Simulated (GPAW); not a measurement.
# NaFeO3 (Pm-3m) in GPAW: further runs

The runs below take NaFeO3 through band structure, equation of state, with r2SCAN.

Everything below comes from runs of GPAW 26.7.0. Logs are shortened: lines on timing, memory, paths and dates and some standing lists are left out, and cuts for length are marked. The log counts tension as positive stress, the text compression.

### 1 The crystal as given

It takes space group Pm-3m (No. 221, cubic). The conventional cell has a = 3.830 Å, b = 3.830 Å, c = 3.830 Å, α = 90.00°, β = 90.00°, γ = 90.00°. Fe (site symmetry m-3m) has 6 O at 1.92 Å as nearest neighbours. Na (site symmetry m-3m) has 12 O at 2.71 Å as nearest neighbours. O (site symmetry 4/mmm) is surrounded by 2 Fe at 1.92 Å.

The cell comes from a database or a generator and needn't be the stable form of this composition.

### 2 Band structure, r2SCAN, collinear spin, ferromagnetic start

Contents of run.py:

```python
from ase import Atoms
from ase.dft.bandgap import bandgap
from ase.io import write
from ase.units import GPa
from gpaw import GPAW, PW

atoms = Atoms(['Fe', 'Na', 'O', 'O', 'O'],
              cell=[[3.830481, 0.0, 0.0],
                    [0.0, 3.830481, 0.0],
                    [0.0, 0.0, 3.830481]],
              scaled_positions=[[0.5, 0.5, 0.5],
                                [0.0, 0.0, 0.0],
                                [0.0, 0.5, 0.5],
                                [0.5, 0.0, 0.5],
                                [0.5, 0.5, 0.0]],
              pbc=True)
atoms.set_initial_magnetic_moments([3.0, 0.0, 0.0, 0.0, 0.0])

calc = GPAW(mode=PW(800),
            xc='MGGA_X_R2SCAN+MGGA_C_R2SCAN',
            kpts={'size': (6, 6, 6), 'gamma': True},
            occupations={'name': 'fermi-dirac', 'width': 0.05},
            nbands=32,
            convergence={'density': 1e-05, 'energy': 1e-05},
            maxiter=150,
            txt='gpaw.txt')
atoms.calc = calc
energy = atoms.get_potential_energy()
forces = atoms.get_forces()
stress = atoms.get_stress()
calc.write('gs.gpw')
write('result.traj', atoms)
print(f'Energy: {energy:.6f} eV')
print('Forces (eV/A):')
print(forces.round(4))
print('Stress (GPa):', (stress / GPa).round(3))
print('Moments:', calc.get_magnetic_moments().round(3))
print('Fermi level:', round(calc.get_fermi_level(), 4), 'eV')
print(f'Gap: {bandgap(calc)[0]:.4f} eV, direct: {bandgap(calc, direct=True)[0]:.4f} eV')

path = atoms.cell.bandpath('GXMGRX,MR', npoints=60, eps=1e-4)
bs_calc = calc.fixed_density(kpts=path, symmetry='off', nbands=47,
                             convergence={'bands': 'CBM+6.0', 'eigenstates': 1e-6}, txt='bands.txt')
bs = bs_calc.band_structure()
bs.write('bs.json')
print(f'Gap on the path: {bandgap(bs_calc)[0]:.4f} eV')
```

Potentials or basis: GPAW PAW data sets (gpaw-data 1.2.1), pw.

The run is started by

```console
$ OMP_NUM_THREADS=1 python run.py
```

gpaw.txt:

```text
__  _  _
 | _ |_)|_||  |
 |__||  | ||/\| - 26.7.0

Input parameters:
  mode=PW(ecut=800.0),
  convergence={'density': 1e-05, 'energy': 1e-05},
  kpts=MonkhorstPack(size=(6, 6, 6), gamma=True),
  maxiter=150,
  nbands=32,
  occupations=Occupations(name='fermi-dirac', width=0.05),
  xc=XC(name='MGGA_X_R2SCAN+MGGA_C_R2SCAN')

Diagonalizing LCAO Hamiltonian
Converting LCAO to pw mode
   .--------.
  /|        |
 * |        |
 |O|   Fe   |
 | |  O     |
 | .--------.
 |/    O   /
 Na-------*

Atoms  # Å, Bohr magnetons
|   | symbol |        x |        y |        z |    initial magnetic moments |
|---|--------|----------|----------|----------|-----------------------------|
| 0 |     Fe | 1.915240 | 1.915240 | 1.915240 | ( 0.0000,  0.0000,  3.0000) |
| 1 |     Na | 0.000000 | 0.000000 | 0.000000 | ( 0.0000,  0.0000,  0.0000) |
| 2 |      O | 0.000000 | 1.915240 | 1.915240 | ( 0.0000,  0.0000,  0.0000) |
| 3 |      O | 1.915240 | 0.000000 | 1.915240 | ( 0.0000,  0.0000,  0.0000) |
| 4 |      O | 1.915240 | 1.915240 | 0.000000 | ( 0.0000,  0.0000,  0.0000) |

Unit cell  # Å
| periodic |        x |        y |        z |  lengths |    angles |
|----------|----------|----------|----------|----------|-----------|
|      yes | 3.830481 | 0.000000 | 0.000000 | 3.830481 | 90.000000 |
|      yes | 0.000000 | 3.830481 | 0.000000 | 3.830481 | 90.000000 |
|      yes | 0.000000 | 0.000000 | 3.830481 | 3.830481 | 90.000000 |

Number of symmetries: 48
Symmetry operations  # r_c * U_cc + t_c -> r_c
|    | kind |            matrix            |
|----|------|------------------------------|
|  0 |  E   |  1, 0, 0,  0, 1, 0,  0, 0, 1 |
|  1 |  σ   |  1, 0, 0,  0, 1, 0,  0, 0,-1 |
|  2 |  σ   |  1, 0, 0,  0, 0, 1,  0, 1, 0 |
|  3 |  C4  |  1, 0, 0,  0, 0, 1,  0,-1, 0 |
|  4 |  C4  |  1, 0, 0,  0, 0,-1,  0, 1, 0 |
|  5 |  σ   |  1, 0, 0,  0, 0,-1,  0,-1, 0 |
|  6 |  σ   |  1, 0, 0,  0,-1, 0,  0, 0, 1 |
|  7 |  C2  |  1, 0, 0,  0,-1, 0,  0, 0,-1 |
|  8 |  σ   |  0, 1, 0,  1, 0, 0,  0, 0, 1 |
|  9 |  C2  |  0, 1, 0,  1, 0, 0,  0, 0,-1 |
| 10 |  C3  |  0, 1, 0,  0, 0, 1,  1, 0, 0 |
| 11 |  S6  |  0, 1, 0,  0, 0, 1, -1, 0, 0 |
| 12 |  S6  |  0, 1, 0,  0, 0,-1,  1, 0, 0 |
| 13 |  C3  |  0, 1, 0,  0, 0,-1, -1, 0, 0 |
| 14 |  C4  |  0, 1, 0, -1, 0, 0,  0, 0, 1 |
| 15 |  S4  |  0, 1, 0, -1, 0, 0,  0, 0,-1 |
| 16 |  C3  |  0, 0, 1,  1, 0, 0,  0, 1, 0 |
| 17 |  S6  |  0, 0, 1,  1, 0, 0,  0,-1, 0 |
| 18 |  σ   |  0, 0, 1,  0, 1, 0,  1, 0, 0 |
| 19 |  C4  |  0, 0, 1,  0, 1, 0, -1, 0, 0 |
| 20 |  C2  |  0, 0, 1,  0,-1, 0,  1, 0, 0 |
| 21 |  S4  |  0, 0, 1,  0,-1, 0, -1, 0, 0 |
| 22 |  S6  |  0, 0, 1, -1, 0, 0,  0, 1, 0 |
| 23 |  C3  |  0, 0, 1, -1, 0, 0,  0,-1, 0 |
| 24 |  S6  |  0, 0,-1,  1, 0, 0,  0, 1, 0 |
| 25 |  C3  |  0, 0,-1,  1, 0, 0,  0,-1, 0 |
| 26 |  C4  |  0, 0,-1,  0, 1, 0,  1, 0, 0 |
| 27 |  σ   |  0, 0,-1,  0, 1, 0, -1, 0, 0 |
| 28 |  S4  |  0, 0,-1,  0,-1, 0,  1, 0, 0 |
| 29 |  C2  |  0, 0,-1,  0,-1, 0, -1, 0, 0 |
| 30 |  C3  |  0, 0,-1, -1, 0, 0,  0, 1, 0 |
| 31 |  S6  |  0, 0,-1, -1, 0, 0,  0,-1, 0 |
| 32 |  C4  |  0,-1, 0,  1, 0, 0,  0, 0, 1 |
| 33 |  S4  |  0,-1, 0,  1, 0, 0,  0, 0,-1 |
| 34 |  S6  |  0,-1, 0,  0, 0, 1,  1, 0, 0 |
| 35 |  C3  |  0,-1, 0,  0, 0, 1, -1, 0, 0 |
| 36 |  C3  |  0,-1, 0,  0, 0,-1,  1, 0, 0 |
| 37 |  S6  |  0,-1, 0,  0, 0,-1, -1, 0, 0 |
| 38 |  σ   |  0,-1, 0, -1, 0, 0,  0, 0, 1 |
| 39 |  C2  |  0,-1, 0, -1, 0, 0,  0, 0,-1 |
| 40 |  σ   | -1, 0, 0,  0, 1, 0,  0, 0, 1 |
| 41 |  C2  | -1, 0, 0,  0, 1, 0,  0, 0,-1 |
| 42 |  C2  | -1, 0, 0,  0, 0, 1,  0, 1, 0 |
| 43 |  S4  | -1, 0, 0,  0, 0, 1,  0,-1, 0 |
| 44 |  S4  | -1, 0, 0,  0, 0,-1,  0, 1, 0 |
| 45 |  C2  | -1, 0, 0,  0, 0,-1,  0,-1, 0 |
| 46 |  C2  | -1, 0, 0,  0,-1, 0,  0, 0, 1 |
| 47 |  i   | -1, 0, 0,  0,-1, 0,  0, 0,-1 |

BZ-sampling:
  Number of BZ points: 216
  Number of IBZ points: 20

  Monkhorst-Pack size: [6, 6, 6]
  Monkhorst-Pack shift: [0.08333333333333333, 0.08333333333333333, 0.08333333333333333]

K-points  # in reciprocal-cell coordinates
|     |                                coordinates |     weight |
|-----|--------------------------------------------|------------|
|   0 | (  0.00000000,   0.00000000,   0.00000000) | 0.00462963 |
|   1 | (  0.16666667,   0.00000000,   0.00000000) | 0.02777778 |
|   2 | (  0.16666667,   0.16666667,   0.00000000) | 0.05555556 |
|   3 | (  0.16666667,   0.16666667,   0.16666667) | 0.03703704 |
|   4 | (  0.33333333,   0.00000000,   0.00000000) | 0.02777778 |
|   5 | (  0.33333333,   0.16666667,   0.00000000) | 0.11111111 |
|   6 | (  0.33333333,   0.16666667,   0.16666667) | 0.11111111 |
|   7 | (  0.33333333,   0.33333333,   0.00000000) | 0.05555556 |
|   8 | (  0.33333333,   0.33333333,   0.16666667) | 0.11111111 |
|   9 | (  0.33333333,   0.33333333,   0.33333333) | 0.03703704 |
| ... |                                            |            |
|  19 | (  0.50000000,   0.50000000,   0.50000000) | 0.00462963 |

Plane wave coefficients: 2945
Cutoff: 800.0 eV

Spin-components: 2 (collinear spins)
Bands:           32
Projectors:      26
Spin-degeneracy: 1
Datatype:        complex128

Parallelization:
  kpt:    1
  domain: 1
  band:   1

Density:
  Valence electrons: 33.0
  Components: 2
  Grid points: [25 25 25]
  Charge: 0.0  # |e|

Potential:
  Grid points: [25 25 25]

species:
  Fe:
    name:    Iron
    Z:       26.0
    valence: 8
    core:    18
    charge:  0.0  # [|e|]
    compensation charges:
      type: gauss
      rc: 0.33  # [Å]
      lmax: 2
    cutoffs:
      filter: 2.06  # [Å]
      core: 2.67  # [Å]
    projectors
    | kind |    occ | energy [eV] | rcut [Å] |
    |------|--------|-------------|----------|
    |   4s |  2.000 |      -5.291 |    1.164 |
    |   4p |  0.000 |      -1.326 |    1.058 |
    |   3d |  6.000 |      -7.505 |    1.058 |
    |    s |        |      21.920 |    1.164 |
    |    p |        |      25.885 |    1.058 |
    |    d |        |      19.706 |    1.058 |

    Using partial waves for Fe as LCAO basis

  Na:
    name:    Sodium
    Z:       11.0
    valence: 7
    core:    4
    charge:  0.0  # [|e|]
    compensation charges:
      type: gauss
      rc: 0.37  # [Å]
      lmax: 2
    cutoffs:
      filter: 2.17  # [Å]
      core: 2.59  # [Å]
    projectors
    | kind |    occ | energy [eV] | rcut [Å] |
    |------|--------|-------------|----------|
    |   3s |  1.000 |      -2.744 |    1.201 |
    |   2p |  6.000 |     -28.672 |    1.217 |
    |   3p |  0.000 |      -0.743 |    1.217 |
    |    s |        |      24.468 |    1.201 |
    |    d |        |       0.000 |    1.238 |

    Using partial waves for Na as LCAO basis

  O:
    name:    Oxygen
    Z:       8.0
    valence: 6
    core:    2
    charge:  0.0  # [|e|]
    compensation charges:
      type: gauss
      rc: 0.21  # [Å]
      lmax: 2
    cutoffs:
      filter: 1.17  # [Å]
      core: 0.83  # [Å]
    projectors
    | kind |    occ | energy [eV] | rcut [Å] |
    |------|--------|-------------|----------|
    |   2s |  2.000 |     -23.961 |    0.688 |
    |   2p |  4.000 |      -9.029 |    0.598 |
    |    s |        |       3.251 |    0.688 |
    |    p |        |      18.182 |    0.598 |
    |    d |        |       0.000 |    0.619 |

    Using partial waves for O as LCAO basis

Reference energy: -45160.622001  # eV

eigensolver:
  PPCG
  Converge bands: occupied
  niter=2

density mixing:
  MSR1-Mixer
  Pratt-step length: 0.05
  Maximum mixing coefficient: 0.75
  Old densities: 10
  SVD Regularization: 0.005
  Good broyden scale: 1.0
  Trust region scale: 1.0
  Backstep threshold: 4.0
  History deletion threshold: 6.0
  Fourier metric: weight=20.0, sigma=0.015

occupation numbers:
  Fermi-Dirac:
    width: 0.0500  # eV

poisson solver:
  ecut: 6400.0  # eV

xc functional:
  name: MGGA_X_R2SCAN+MGGA_C_R2SCAN with 2 nearest neighbor stencil

convergence criteria:
- Maximum integral of absolute [dens]ity change: 1e-05 electrons / valence electron
- Maximum [total energy] change in last 3 cyles: 1e-05 eV / valence electron
- Maximum integral of absolute [eigenst]ate change: 4e-08 eV^2 / valence electron
maximum number of iterations: 150

SCF iterations
|iter     | |      energy | eigst |  dens |  magmom |
|---------|-|-------------|-------|-------|---------|
|iter:   1| |  -56.900125 | -0.13 |       |  +3.0051|
|iter:   2| |  -44.250086 | -1.26 | -0.72 |  +3.0049|
|iter:   3| |  -43.518090 | -1.09 | -0.80 |  +3.0035|
|iter:   4| |  -42.597850 | -1.77 | -0.86 |  +3.0116|
|iter:   5| |  -42.612977 | -2.15 | -1.09 |  +3.2257|
|iter:   6| |  -42.823442 | -2.31 | -1.31 |  +3.6127|
|iter:   7| |  -42.879547 | -2.83 | -1.64 |  +3.8720|
|iter:   8| |  -42.907140 | -3.12 | -1.92 |  +4.1351|
|iter:   9| |  -42.922745 | -3.13 | -1.99 |  +4.4978|
|iter:  10| |  -42.924033 | -4.02 | -2.34 |  +4.4074|
|iter:  11| |  -42.924793 | -4.39 | -2.83 |  +4.5034|
|iter:  12| |  -42.924829 | -4.72 | -2.72 |  +4.4408|
|iter:  13| |  -42.924728c| -5.82 | -3.26 |  +4.4311|
|iter:  14| |  -42.924782c| -6.34 | -3.22 |  +4.4387|
|iter:  15| |  -42.924805c| -6.92 | -3.71 |  +4.4419|
|iter:  16| |  -42.924805c| -8.17c| -4.58 |  +4.4418|
|iter:  17| |  -42.924806c| -8.27c| -5.11c|  +4.4418|

Converged in 17 steps
Energy contributions relative to reference atoms: (reference = -45160.622001)

Energy contributions:
  Kinetic:          14.078067
  Coulomb:         -16.135890
  Zero:              0.646854
  External:          0.000000
  Xc:              -41.509027
  Entropy:          -0.009619
  Spinorbit:         0.000000
  ----------------------------
  Free energy:     -42.929615
  Extrapolated:    -42.924806

dipole moment: (-14.322016, -14.322016, -14.322016)  # |e|*Ang

Total magnetic moment: (0.000000, 0.000000, 4.441826)

Local magnetic moments
|        x |        y |         z |
|----------|----------|-----------|
| 0.000000 | 0.000000 |  3.098594 |  # Fe   0
| 0.000000 | 0.000000 | -0.002813 |  # Na   1
| 0.000000 | 0.000000 |  0.287041 |  # O    2
| 0.000000 | 0.000000 |  0.287041 |  # O    3
| 0.000000 | 0.000000 |  0.287041 |  # O    4

Fermi level: 2.631
Eigenvalues  # (at kpt = [0.000, 0.000, 0.000])
| band index |      eig [eV] | occ [0-1] |      eig [eV] | occ [0-1] |
|------------|---------------|-----------|---------------|-----------|
|          0 |       -19.683 |     1.000 |       -19.685 |     1.000 |
|        ... |               |           |               |           |
|         10 |        -1.739 |     1.000 |         2.070 |     1.000 |
|         11 |        -1.739 |     1.000 |         2.070 |     1.000 |
|         12 |        -0.010 |     1.000 |         2.176 |     1.000 |
|         13 |        -0.010 |     1.000 |         2.176 |     1.000 |
|         14 |         0.747 |     1.000 |         2.176 |     1.000 |
|         15 |         0.747 |     1.000 |         2.962 |     0.001 |
|         16 |         0.747 |     1.000 |         2.962 |     0.001 |
|         17 |         1.326 |     1.000 |         2.962 |     0.001 |
|         18 |         1.326 |     1.000 |         3.816 |     0.000 |
|         19 |         1.326 |     1.000 |         3.816 |     0.000 |
|         20 |         8.940 |     0.000 |         9.197 |     0.000 |
|         21 |        14.283 |     0.000 |        15.381 |     0.000 |
|         22 |        15.239 |     0.000 |        15.381 |     0.000 |
|         23 |        15.239 |     0.000 |        15.657 |     0.000 |
|         24 |        18.854 |     0.000 |        19.372 |     0.000 |
|        ... |               |           |               |           |
|         31 |        24.971 |     0.000 |        26.356 |     0.000 |

No gap
No difference between direct/indirect transitions

Forces  # eV/Ang
|        x |        y |        z |
|----------|----------|----------|
| -0.00000 | -0.00000 | -0.00000 |  # Fe   0
|  0.00000 |  0.00000 |  0.00000 |  # Na   1
| -0.00000 | -0.00000 | -0.00000 |  # O    2
| -0.00000 |  0.00000 | -0.00000 |  # O    3
| -0.00000 | -0.00000 |  0.00000 |  # O    4

Stress tensor  # eV/Ang^3
|         x |         y |        z |
|-----------|-----------|----------|
|  0.068726 | -0.000000 | 0.000000 |
| -0.000000 |  0.068726 | 0.000000 |
|  0.000000 |  0.000000 | 0.068726 |

# Writing to gs.gpw (mode='')
```

Run time: 8.1 min. Hardware: 1 thread of Intel Xeon at 2.70GHz, shared host; peak memory 0.72 GiB.

Results:

```
Free energy             : -42.9296 eV
Pressure                : -11.0 GPa
Band gap along the path : none (metal or under the smearing width)
Net moment              : 4.44 μB per cell
Site moments            : Fe +3.10; Na -0.00; O +0.29 μB
```

Levels at the corners of the path, in eV from the Fermi level:
Spin up:
| point | band 16 | band 17 | band 18 | band 19 | band 20 |
| --- | --- | --- | --- | --- | --- |
| Γ | -1.88 | -1.88 | -1.30 | -1.30 | -1.30 |
| X | -1.50 | -1.50 | -1.31 | -1.31 | 0.49 |
| M | -1.30 | -1.30 | -1.18 | -0.87 | 2.76 |
| Γ | -1.88 | -1.88 | -1.30 | -1.30 | -1.30 |
| R | -0.85 | -0.85 | -0.85 | 2.76 | 2.76 |
| X | -1.50 | -1.50 | -1.31 | -1.31 | 0.49 |
| M | -1.30 | -1.30 | -1.18 | -0.87 | 2.76 |
| R | -0.85 | -0.85 | -0.85 | 2.76 | 2.76 |
Spin down:
```
point  band 10  band 11  band 12  band 13  band 14  band 15  band 16  band 17  band 18  band 19
    Γ    -0.56    -0.56    -0.56    -0.45    -0.45    -0.45     0.33     0.33     0.33     1.18
    X    -2.35    -2.35    -2.23    -0.97    -0.49    -0.49     0.35     1.19     2.03     2.03
    M    -3.21    -2.33    -2.33    -1.50    -1.50     0.59     2.03     2.03     2.10     2.17
    Γ    -0.56    -0.56    -0.56    -0.45    -0.45    -0.45     0.33     0.33     0.33     1.18
    R    -4.14    -4.14    -4.14     0.61     0.61     0.61     2.21     2.21     2.21     5.19
    X    -2.35    -2.35    -2.23    -0.97    -0.49    -0.49     0.35     1.19     2.03     2.03
    M    -3.21    -2.33    -2.33    -1.50    -1.50     0.59     2.03     2.03     2.10     2.17
    R    -4.14    -4.14    -4.14     0.61     0.61     0.61     2.21     2.21     2.21     5.19
```

Caveat: the PAW data sets were made with another functional, which shifts forces and pressure a little; a cell with one magnetic atom can't hold antiferromagnetic order, which such compounds often take; semilocal functionals often make such compounds metallic where correlation or magnetic order opens a gap, which also shifts bond lengths.

### 3 Equation of state, r2SCAN, collinear spin, ferromagnetic start

Contents of run.py:

```python
from ase import Atoms
from ase.eos import EquationOfState
from ase.io import Trajectory
from ase.units import GPa
from gpaw import GPAW, PW

atoms = Atoms(['Fe', 'Na', 'O', 'O', 'O'],
              cell=[[3.830481, 0.0, 0.0],
                    [0.0, 3.830481, 0.0],
                    [0.0, 0.0, 3.830481]],
              scaled_positions=[[0.5, 0.5, 0.5],
                                [0.0, 0.0, 0.0],
                                [0.0, 0.5, 0.5],
                                [0.5, 0.0, 0.5],
                                [0.5, 0.5, 0.0]],
              pbc=True)
atoms.set_initial_magnetic_moments([3.0, 0.0, 0.0, 0.0, 0.0])

traj = Trajectory('eos.traj', 'w')
volumes, energies = [], []
for x in [0.94, 0.96, 0.98, 1.0, 1.02, 1.04, 1.06]:
    a = atoms.copy()
    a.set_cell(atoms.cell * x**(1 / 3), scale_atoms=True)
    calc = GPAW(mode=PW(800),
                xc='MGGA_X_R2SCAN+MGGA_C_R2SCAN',
                kpts={'size': (6, 6, 6), 'gamma': True},
                occupations={'name': 'fermi-dirac', 'width': 0.05},
                nbands=32,
                convergence={'density': 1e-05, 'energy': 1e-05},
                maxiter=150,
                txt=f'eos-{x:.2f}.txt')
    a.calc = calc
    energies.append(a.get_potential_energy(force_consistent=True))
    volumes.append(a.get_volume())
    p = -a.get_stress()[:3].mean() / GPa
    calc.write(f'eos-{x:.2f}.gpw')
    traj.write(a)
    print(f'{x:.2f} {volumes[-1]:10.4f} A^3 {energies[-1]:14.6f} eV {p:9.3f} GPa', flush=True)

v0, e0, B = EquationOfState(volumes, energies, eos='birchmurnaghan').fit()
print(f'V0 = {v0:.4f} A^3, E0 = {e0:.6f} eV, B0 = {B / GPa:.2f} GPa')
```

Potentials or basis: GPAW PAW data sets (gpaw-data 1.2.1), pw.

The run is started by

```console
$ OMP_NUM_THREADS=1 python run.py
```

It took 32 min on 1 thread of Intel Xeon at 2.70GHz, shared host; peak memory 1.2 GiB.

It converged, with:

| Item | Value |
| --- | --- |
| Equilibrium volume | 10.14 Å³/atom (rough: see the caveat) |
| Bulk modulus | 109 GPa (rough) |

Energy against volume, from the lowest point:
```
volume (Å³/atom)  energy (meV/atom)
          10.566               0.00
          10.791               7.96
          11.016              18.52
          11.241              32.08
          11.465              48.50
          11.690              67.51
          11.915              88.64
```

Caveat: the fit is doubtful: noisy points or a state that changes with volume; the minimum lies near or beyond the end of the volumes run; the PAW data sets were made with another functional, which shifts forces and pressure a little.
